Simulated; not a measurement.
# Li2S: stress in a strained cell

Aim: deform Li2S (zz strain of +1 %) and compute stress, forces and field gradients with LAPW, PAW and all-electron datasets made for the crystal.

Method: DFT LDA, scalar-relativistic.

## (1) The structure to begin with

It takes space group Fm-3m (No. 225, cubic). Conventional cell: a = 5.708 Å, b = 5.708 Å, c = 5.708 Å, α = 90.00°, β = 90.00°, γ = 90.00°. Li (site symmetry -43m) is surrounded by 4 S at 2.47 Å. S (site symmetry m-3m) has 8 Li at 2.47 Å in its first shell of neighbours.

As a file:

```xyz
3
Lattice="0.0000 2.8540 2.8540 2.8540 0.0000 2.8540 2.8540 2.8540 0.0000" Properties=species:S:1:pos:R:3 pbc="T T T"
Li    1.4270    1.4270    1.4270
Li    4.2810    4.2810    4.2810
S     0.0000    0.0000    0.0000
```

Atoms are numbered in the order of the input: Li1, Li2, S3.

## (2) After the deformation

Space group Fm-3m before, I4/mmm after.

## (3) All-electron LAPW

File input.yaml:

```yaml
crystal:
  lattice:
    - [0.0, 2.854, 2.88254]
    - [2.854, 0.0, 2.88254]
    - [2.854, 2.854, 0.0]
  atoms:
    - { symbol: Li, position: [0.25, 0.25, 0.25] }
    - { symbol: Li, position: [0.75, 0.75, 0.75] }
    - { symbol: S, position: [0.0, 0.0, 0.0] }
kpoints:
  mp_grid: { grid: [7, 7, 7] }
  band_path:
    path:
      - [0.0, 0.0, 0.0]
      - [0.0, 0.5, 0.5]
      - [0.25, 0.75, 0.5]
      - [0.0, 0.5, 0.0]
      - [0.0, 0.0, 0.0]
      - [0.5, 0.5, 0.0]
      - [0.3725370062, 0.6274629938, 0.0]
      - [-0.3725370062, 0.3725370062, 0.0]
      - [0.0, 0.0, 0.0]
    npoints: 5
scf:
  occupations: { method: fermi_dirac, width: 0.02 }
hamiltonian:
  xc: lda
  pseudopotentials: { kind: all_electron, lapw: { basis_error: 0.001 } }
output:
  forces: true
  stress: true
  eigenvalues: true
```

Command:

```bash
> dft run input.yaml --threads 1 --pin off --max-ram 4096MiB --backend cpu --events-out ev --progress --plain --runs-dir out
```

What it wrote (excerpt; [...] marks lines left out):

```text
LAPW: plane waves up to 6.584 Å⁻¹, error target 1.0e-3 eV per atom; small_component_spin mean_spin; Li in spheres of 1.113 Å, 3 of its electrons in bands, Dirac shells []; S in spheres of 1.367 Å, 14 of its electrons in bands, Dirac shells []
[...]
Pseudopotentials: kind: all_electron
Pseudopotential: Li, LAPW, valence charge 3, Koelling and Harmon's equation, gaussian nucleus
Pseudopotential: S, LAPW, valence charge 14, Koelling and Harmon's equation, gaussian nucleus
Functional definition: SPW92
[...]
Crystal: 3 atoms, lattice volume = 46.958 Å³
Basis set: ecut = 165.14409615627807 eV, 247 PW (Γ), exchange–correlation at level 2
Bands: 14, of which v1, the nominal top of the filled ones, is band 10 counted from 1 (9 counted from 0)
Symmetry: 16 space group operations
Space group: I4/mmm (ITA 139), of the structure as read, at distance tolerance 3.6e-5 Å
k-points: 40 of 343
[...]
SCF iter   1: F=—  HF=-11238.035291 eV  |F-HF|=—  |Δ(HF+E_count)|=         —  Δρ=2.91e-2  dr2=8.56e-1  ethr=4.28e-3  ⟨swp⟩=2.0  Hψ=4009  notcnv=0
[...]
SCF iter   6: F=-11237.714170 eV  HF=-11237.714170 eV  |F-HF|=4.58e-9  |Δ(HF+E_count)|=   1.29e-6  Δρ=2.65e-6  dr2=2.96e-9  ethr=2.18e-8  ⟨swp⟩=2.0  Hψ=1520  notcnv=0
[...]
NSCF: frozen V_eff on 41 k-points
SCF converged after 6 iterations
Free energy (F): -11237.714170 eV
[...]
E sigma→0 (E₀):  -11237.714170 eV
Fermi energy:    3.960870 eV
[...]
--- Forces (eV/Å), atoms counted from 1 ---
  atom   1  Li     0.00000000    -0.00000000    -0.00000000
  atom   2  Li    -0.00000000    -0.00000000     0.00000000
  atom   3  S     -0.00000000     0.00000000    -0.00000000
[...]
--- Stress (GPa, compression-positive) ---
       -3.079525       0.000000      -0.000000
        0.000000      -3.079525      -0.000000
       -0.000000      -0.000000      -3.734503
  P = ⅓ Tr σ = -3.2979 GPa (-32.979 kbar)
--- Band table (eV; the first three rows and the last of 40) ---
  k-point 0: bands = ["-199.9851", "-145.6756", "-145.6743", "-145.6743", "-40.9239", "-40.8785", "-8.6420", "2.2837", "2.3166", "2.3166", "6.2815", "8.2946", "8.2946", "8.3307"]
[...]
```

Run time: 6.2 s. Hardware: 1 thread of Arm Neoverse V1, shared host; peak memory 0.24 GiB.

Result: pressure -3.30 GPa; gap 3.15 eV, indirect from Γ to X.

## (4) PAW on the default files

File input.yaml:

```yaml
crystal:
  lattice:
    - [0.0, 2.854, 2.88254]
    - [2.854, 0.0, 2.88254]
    - [2.854, 2.854, 0.0]
  atoms:
    - { symbol: Li, position: [0.25, 0.25, 0.25] }
    - { symbol: Li, position: [0.75, 0.75, 0.75] }
    - { symbol: S, position: [0.0, 0.0, 0.0] }
kpoints:
  mp_grid: { grid: [7, 7, 7] }
scf:
  occupations: { method: fermi_dirac, width: 0.02 }
hamiltonian:
  xc: lda
  pseudopotentials: { kind: paw }
output:
  forces: true
  stress: true
  eigenvalues: true
  efg: { contact_densities: true }
```

Command:

```bash
> dft run input.yaml --threads 1 --pin off --max-ram 4096MiB --backend cpu --events-out ev --progress --plain --runs-dir out
```

What it wrote (excerpt; [...] marks lines left out):

```text
[...]
Pseudopotentials: kind: paw
Pseudopotential: Li, paw, valence charge 3, recommended cutoff 420 eV (normal)
Pseudopotential: S, paw, valence charge 6, recommended cutoff 420 eV (normal)
[... 1 set-up line as earlier in the session ...]
[...]
Crystal: 3 atoms, lattice volume = 46.958 Å³
Basis set: ecut = 420 eV, 925 PW (Γ)
Bands: 10, of which v1, the nominal top of the filled ones, is band 6 counted from 1 (5 counted from 0)
[... 2 set-up lines as earlier in the session ...]
k-points: 40 of 343
[...]
SCF iter   1: F=—  HF=-1277.023707 eV  |F-HF|=—  |Δ(HF+E_count)|=         —  Δρ=5.86e-3  dr2=9.96e-3  ethr=1.77e-3  ⟨swp⟩=4.3  Hψ=2482  notcnv=0
[...]
SCF iter   6: F=-1277.011804 eV  HF=-1277.011804 eV  |F-HF|=1.59e-11  |Δ(HF+E_count)|=   2.01e-8  Δρ=9.22e-7  dr2=1.01e-10  ethr=5.27e-10  ⟨swp⟩=2.2  Hψ=1353  notcnv=0
[...]
  atom   3  S     -0.00000000    -0.00000000     0.00000000
[...]
--- Stress (GPa, compression-positive) ---
       -3.101584       0.000000      -0.000000
        0.000000      -3.101584      -0.000000
       -0.000000      -0.000000      -3.757087
  P = ⅓ Tr σ = -3.3201 GPa (-33.201 kbar)
--- PAW observables at the nuclei: V_zz in 10²¹ V/m², potentials from the cell's mean, atoms counted from 1 ---
  atom   1  Li V_zz =    -0.006807   η = 0.0000   by run symmetry: allowed
            electrostatic potential = -163.842263 V   contact ρ = 91.351644 e/Å³
  atom   2  Li V_zz =    -0.006807   η = 0.0000   by run symmetry: allowed
            electrostatic potential = -163.842263 V   contact ρ = 91.351644 e/Å³
  atom   3  S  V_zz =    +0.149536   η = 0.0000   by run symmetry: allowed
            electrostatic potential = -1629.807594 V   contact ρ = 19599.661112 e/Å³
--- Band table (eV; the first three rows and the last of 40) ---
  k-point 0: bands = ["-41.1632", "-41.1175", "-8.9114", "2.0161", "2.0490", "2.0490", "6.0147", "8.0241", "8.0241", "8.0602"]
[...]
```

Run time: 2.2 s. Hardware: 1 thread of Arm Neoverse V1, shared host; peak memory 0.3 GiB.

Read from it: pressure -3.32 GPa; gap on the k mesh 3.30 eV (an odd mesh misses the zone boundary); Vzz Li1 -0.01 (η = 0.00), S3 0.15 (η = 0.00) (10²¹ V/m²).

## (5) Datasets made for this crystal

Changes to input.yaml since step 4:

```diff
@@ -15,3 +15,3 @@
   xc: lda
-  pseudopotentials: { kind: paw }
+  pseudopotentials: { kind: all_electron, datasets: crystal }
 output:
```

Command:

```bash
> dft run input.yaml --threads 1 --pin off --max-ram 4096MiB --backend cpu --events-out ev --progress --plain --runs-dir out
```

What it wrote (excerpt; [...] marks lines left out):

```text
[...]
[... 1 set-up line as earlier in the session ...]
Pseudopotential: Li, paw, valence charge 3, recommended cutoff 180 eV (normal), Koelling and Harmon's equation, gaussian nucleus
Pseudopotential: S, paw, valence charge 6, recommended cutoff 180 eV (normal), Koelling and Harmon's equation, gaussian nucleus
[... 1 set-up line as earlier in the session ...]
[...]
Crystal: 3 atoms, lattice volume = 46.958 Å³
Basis set: ecut = 180 eV, 259 PW (Γ)
Bands: 8, of which v1, the nominal top of the filled ones, is band 4 counted from 1 (3 counted from 0)
[... 2 set-up lines as earlier in the session ...]
k-points: 40 of 343
[...]
SCF iter   1: F=—  HF=-11238.010692 eV  |F-HF|=—  |Δ(HF+E_count)|=         —  Δρ=3.06e-2  dr2=1.03e0  ethr=1.29e-2  ⟨swp⟩=2.2  Hψ=2203  notcnv=0
[...]
  atom   3  S     -0.00000000     0.00000000    -0.00000000
[...]
--- Stress (GPa, compression-positive) ---
       -3.081005       0.000000      -0.000000
        0.000000      -3.081005      -0.000000
       -0.000000      -0.000000      -3.736137
  P = ⅓ Tr σ = -3.2994 GPa (-32.994 kbar)
  It holds what live shells' own plane waves past their cutoff add
--- PAW observables at the nuclei: V_zz in 10²¹ V/m², potentials from the cell's mean, atoms counted from 1 ---
  atom   1  Li V_zz =    -0.005732   η = 0.0000   by run symmetry: allowed
            electrostatic potential = -163.497863 V   contact ρ = 91.358571 e/Å³
  atom   2  Li V_zz =    -0.005732   η = 0.0000   by run symmetry: allowed
            electrostatic potential = -163.497863 V   contact ρ = 91.358571 e/Å³
  atom   3  S  V_zz =    +0.150439   η = 0.0000   by run symmetry: allowed
            electrostatic potential = -1626.495521 V   contact ρ = 19617.432477 e/Å³
--- Band table (eV; the first three rows and the last of 40) ---
  k-point 0: bands = ["-8.6419", "2.2838", "2.3166", "2.3166", "6.2816", "8.2948"]
[...]
```

It took 4 s on 1 thread of Arm Neoverse V1, shared host; peak memory 0.39 GiB.

Read from it: pressure -3.30 GPa; gap on the k mesh 3.30 eV (an odd mesh misses the zone boundary); Vzz Li1 -0.01 (η = 0.00), S3 0.15 (η = 0.00) (10²¹ V/m²).

## (6) Stress and forces compared

Stress (GPa, compression positive):

```
          method     xx     yy     zz    yz    xz    xy
            LAPW  -3.08  -3.08  -3.73  0.00  0.00  0.00
             PAW  -3.10  -3.10  -3.76  0.00  0.00  0.00
crystal datasets  -3.08  -3.08  -3.74  0.00  0.00  0.00
```

| method | pressure (GPa) | gap on the k mesh (eV) | Vzz Li1 (10²¹ V/m²) | Vzz S3 (10²¹ V/m²) | SCF cycles, by the record's count |
| --- | --- | --- | --- | --- | --- |
| LAPW | -3.30 | 3.30 | – | – | 6 |
| PAW | -3.32 | 3.30 | -0.01 | 0.15 | 6 |
| crystal datasets | -3.30 | 3.30 | -0.01 | 0.15 | 7 |

## (7) What came out

```
                                 quantity                                              value
                                 pressure  LAPW -3.30, PAW -3.32, crystal datasets -3.30 GPa
largest shear or deviatoric stress (LAPW)                                           0.44 GPa
```

**Reading.** The largest part of the stress beyond the pressure is 0.44 GPa in size, in the zz component; the atoms are carried along and not relaxed. No run of the undeformed cell stands beside it, so pressure and stress hold what the given cell had before the change, as far as its symmetry allows. PAW: stress within 0.03 GPa of LAPW. Crystal datasets: stress within 0.01 GPa of LAPW.
